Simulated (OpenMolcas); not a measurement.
**AsH3 (arsine) at HF/def2-TZVPPD**

What is the energy change on altering one bond length of AsH3 (arsine) at HF/def2-TZVPPD? 

The results are computed with OpenMolcas 26.06.

**The experiment to reproduce.**

From NIST CCCBDB, for the gas: dipole moment 0.2 D.

The results are compared with them further down.

## 1. Starting point

AsH3: 4 atoms, total charge 0, spin state singlet. As SMILES, `[AsH3]`. The shape is that of a PBE0-D4/def2-TZVP optimisation.

Bond lengths: As1–H2 1.522 Å, As1–H3 1.522 Å, As1–H4 1.522 Å. Angles: H2–As1–H3 92.0°, H2–As1–H4 92.0°, H3–As1–H4 92.0°.

## 2. A single-point energy at HF/def2-TZVPPD

Contents of mol.xyz:

```xyz
4

As    -0.215800     0.487600    -0.346000
H      0.349900     0.630300     1.059400
H     -1.068000    -0.705500     0.061100
H      0.933900    -0.412500    -0.774500
```

Contents of job.inp:

```
* AsH3 Hartree-Fock
>>> EXPORT MOLCAS_PRINT=2

&GATEWAY
  BasLib
  $CurrDir
  Coord
  mol.xyz
  Basis
  def2-TZVPPD
  Group
  NoSym

&SEWARD

&SCF
  PrOrbitals
  0
```

The basis set def2-TZVPPD is read from a file made from the Basis Set Exchange's data (not shown).

The run is started by

```sh
export MOLCAS_MEM=1860
pymolcas job.inp > job.log
```

The program printed:

```text
--- Start Module: gateway ---

                                              &GATEWAY

                       available to each process: 1.9 GB of memory, 1 thread

 Basis Set     1 Label: AS.DEF2-TZVPPD
 Basis set is read from library:.
 basistype.tbl is not found

 Basis Set     2 Label: H.DEF2-TZVPPD
 Basis set is read from library:.
 basistype.tbl is not found

++    Symmetry information:
      ---------------------

                    Character Table for C1

                             E
                    a        1  x, y, xy, Rz, z, xz, Ry, yz, Rx, I
--

++    Basis set information:
      ----------------------

      Basis set label: AS.DEF2-TZVPPD.........

      Electronic valence basis set:
      ------------------
      Associated Effective Charge  33.000000 au
      Associated Actual Charge     33.000000 au
      Nuclear Model: Point charge

      Shell  nPrim  nBasis  Cartesian Spherical Contaminant
         s      18       7        X
         p      13       5        X
         d       9       5                 X
         f       1       1                 X

      Basis set label: H.DEF2-TZVPPD.........

      Electronic valence basis set:
      ------------------
      Associated Effective Charge   1.000000 au
      Associated Actual Charge      1.000000 au
      Nuclear Model: Point charge

      Shell  nPrim  nBasis  Cartesian Spherical Contaminant
         s       5       3        X
         p       3       3        X
         d       1       1                 X
--

++    Molecular structure info:
      -------------------------

                    ************************************************
                    **** Cartesian Coordinates / bohr, angstrom ****
                    ************************************************

     Center  Label                x              y              z                     x              y              z
        1      AS1             -0.407803       0.921430      -0.653845             -0.215800       0.487600      -0.346000
        2      H2               0.661215       1.191094       2.001976              0.349900       0.630300       1.059400
        3      H3              -2.018228      -1.333202       0.115462             -1.068000      -0.705500       0.061100
        4      H4               1.764815      -0.779512      -1.463593              0.933900      -0.412500      -0.774500

                    ***************************************
                    *    InterNuclear Distances / bohr    *
                    ***************************************

               1 AS1           2 H2            3 H3            4 H4
    1 AS1      0.000000
    2 H2       2.875570        0.000000
    3 H3       2.875529        4.136474        0.000000
    4 H4       2.875616        4.136592        4.136593        0.000000

                    *******************************************
                    *    InterNuclear Distances / angstrom    *
                    *******************************************

               1 AS1           2 H2            3 H3            4 H4
    1 AS1      0.000000
    2 H2       1.521686        0.000000
    3 H3       1.521665        2.188928        0.000000
    4 H4       1.521710        2.188990        2.188991        0.000000

                    **************************************
                    *    Valence Bond Angles / degree    *
                    **************************************
                          Atom centers                 Phi
                      2 H2       1 AS1      3 H3        91.99
                      2 H2       1 AS1      4 H4        91.99
                      3 H3       1 AS1      4 H4        91.99
--

            Nuclear Potential Energy             35.15317793 au

--- Stop Module: gateway /rc=_RC_ALL_IS_WELL_ ---

--- Start Module: seward ---

                                              &SEWARD

                       available to each process: 1.9 GB of memory, 1 thread

               SEWARD will generate:
                  Multipole Moment integrals up to order  2
                  Kinetic Energy integrals
                  Nuclear Attraction integrals (point charge)
                  One-Electron Hamiltonian integrals
                  Velocity integrals
                  Orbital angular momentum around ( -0.3867   0.8738  -0.6200 )
                  Velocity quadrupole around ( -0.3867   0.8738  -0.6200 )
                  Two-Electron Repulsion integrals

                   Integrals are discarded if absolute value <: 1.00E-14
                   Integral cutoff threshold is set to       <: 1.00E-16

            Nuclear Potential Energy             35.15317793 au

      Basis set specifications :
      Symmetry species         a
      Basis functions          105

--- Stop Module: seward /rc=_RC_ALL_IS_WELL_ ---
--- Module seward spent 3 seconds ---

--- Start Module: scf ---

                                                &SCF

                       available to each process: 1.9 GB of memory, 1 thread

++    Input section:
      --------------

      Header of the integral files:

      Cartesian coordinates in angstrom:
      -----------------------------------------------------
      No.  Label        X            Y            Z
      -----------------------------------------------------
       1   AS1       -0.21580000   0.48760000  -0.34600000
       2   H2         0.34990000   0.63030000   1.05940000
       3   H3        -1.06800000  -0.70550000   0.06110000
       4   H4         0.93390000  -0.41250000  -0.77450000
      -----------------------------------------------------
      Nuclear repulsion energy =   35.15317793
--

++    Orbital specifications:
      -----------------------

      Symmetry species               1
                                     a
      Frozen orbitals                0
      Occupied orbitals             18
      Secondary orbitals            87
      Deleted orbitals               0
      Total number of orbitals     105
      Number of basis functions    105
--

      Molecular charge                           0.000

++    Optimization specifications:
      ----------------------------

      SCF Algorithm: Conventional
      Minimized density differences are used
      Number of density matrices in core                 5
      Maximum number of NDDO SCF iterations            400
      Maximum number of HF SCF iterations              400
      Threshold for SCF energy change             1.00E-09
      Threshold for density matrix                1.00E-04
      Threshold for Fock matrix                   1.50E-04
      Threshold for linear dependence             1.00E-09
      Threshold at which DIIS is turned on        1.50E-01
      Maximum depth in the DIIS procedure                5
      Maximum depth in the BFGS Hessian update          30
      Threshold at which QNR/C2DIIS is turned on  7.50E-02
      Threshold for Norm(delta) (QNR/C2DIIS)      1.00E-03
      All orbitals punched on: SCFORB
--

      Input vectors read from INPORB
      Orbital file label: *Guess orbitals

++ Convergence information
                                   SCF        iterations: Energy and convergence statistics

Iter     Tot. SCF        One-elec.       Two-elec.     Energy      Max Dij or  Max Fij      DNorm      TNorm      AccCon     Time
         Energy          Energy          Energy        Change      Delta Norm                                                in Sec.

 The total and one-electron energies are shifted by a value of      2000. a.u.

   1  -235.777492522 -1183.114011891   912.183341441   0.00E+00    1.61E-01*   1.43E+00*    9.18E+00   3.29E+02   None         0.
   2  -235.926710469 -1187.568043215   916.488154818  -1.49E-01*   3.00E-02*   1.48E-02*    1.04E+00   3.30E+02   EDIIS        0.
   3  -235.931143505 -1186.603794630   915.519473197  -4.43E-03*   1.22E-02*   4.13E-03*    3.14E-01   3.30E+02   c2DIIS       0.
   4  -235.931583475 -1187.015862913   915.931101510  -4.40E-04*   5.49E-03*   2.41E-03*    6.59E-02   3.30E+02   QNRc2DIIS    0.
   5  -235.931639216 -1186.729504145   915.644687001  -5.57E-05*   2.76E-03*   1.44E-03*    2.21E-02   3.30E+02   QNRc2DIIS    0.
   6  -235.931655017 -1186.817006341   915.732173396  -1.58E-05*   7.74E-04    1.71E-04*    5.49E-03   3.30E+02   QNRc2DIIS    0.
   7  -235.931655563 -1186.828734327   915.743900836  -5.46E-07*   9.57E-05    2.39E-05     1.03E-03   3.30E+02   QNRc2DIIS    0.
   8  -235.931655574 -1186.828443311   915.743609809  -1.09E-08*   2.42E-05    6.04E-06     1.68E-04   3.30E+02   QNRc2DIIS    0.
   9  -235.931655574 -1186.828248104   915.743414601  -6.98E-10    2.58E-06    5.94E-07     3.06E-05   3.30E+02   QNRc2DIIS    0.

       Convergence after   9 Iterations
--

 *****************************************************************************************************************************
 *                                             SCF/KS-DFT Program, Final results                                             *
 *                                                       Final Results                                                       *
 *****************************************************************************************************************************

::    Total SCF energy                              -2235.9316555742
      One-electron energy                           -3186.8282481036
      Two-electron energy                             915.7434146012
      Nuclear repulsion energy                         35.1531779282
      Kinetic energy (interpolated)                  2235.7914005346
      Virial theorem                                    1.0000627317
      Total spin, S(S+1)                                0.0000000000
      Total spin, S                                     0.0000000000
      Max non-diagonal density matrix element           0.0000027201
      Max non-diagonal Fock matrix element              0.0000002022

      No orbitals printed

++    Molecular charges:
      ------------------

      Mulliken charges per centre
      ---------------------------

                AS1     H2      H3      H4
      Total   33.0573  0.9809  0.9809  0.9809

      N-E     -0.0573  0.0191  0.0191  0.0191

      Total electronic charge=   36.000000

      Total            charge=   -0.000000
--

++    Molecular properties:
      ---------------------

      Charge (e):
                      =   -0.0000
      Dipole Moment (debye):
      Origin of the operator (angstrom)=   -0.2046    0.4624   -0.3281
                   X=  1.1898E-01               Y= -2.6899E-01               Z=  1.9086E-01           Total=  3.5062E-01
      Quadrupole Moment (debye*angstrom):
      Origin of the operator (angstrom)=   -0.2046    0.4624   -0.3281
                  XX= -2.0144E+01              XY=  5.7289E-01              XZ= -4.0651E-01              YY= -2.1185E+01
                  YZ=  9.1851E-01              ZZ= -2.0542E+01
      In traceless form (debye*angstrom)
                  XX=  7.1963E-01              XY=  8.5934E-01              XZ= -6.0976E-01              YY= -8.4193E-01
                  YZ=  1.3778E+00              ZZ=  1.2230E-01
--

--- Stop Module: scf /rc=_RC_ALL_IS_WELL_ ---
--- Module scf spent 3 seconds ---

.##################.
.# Happy landing! #.
.##################.

    Timing: Wall=7.23 User=6.07 System=1.13
```

It took 7.5 s on 1 thread of Arm Neoverse V2, shared host; peak memory 0.6 GiB.

[end of part 1 of 2]
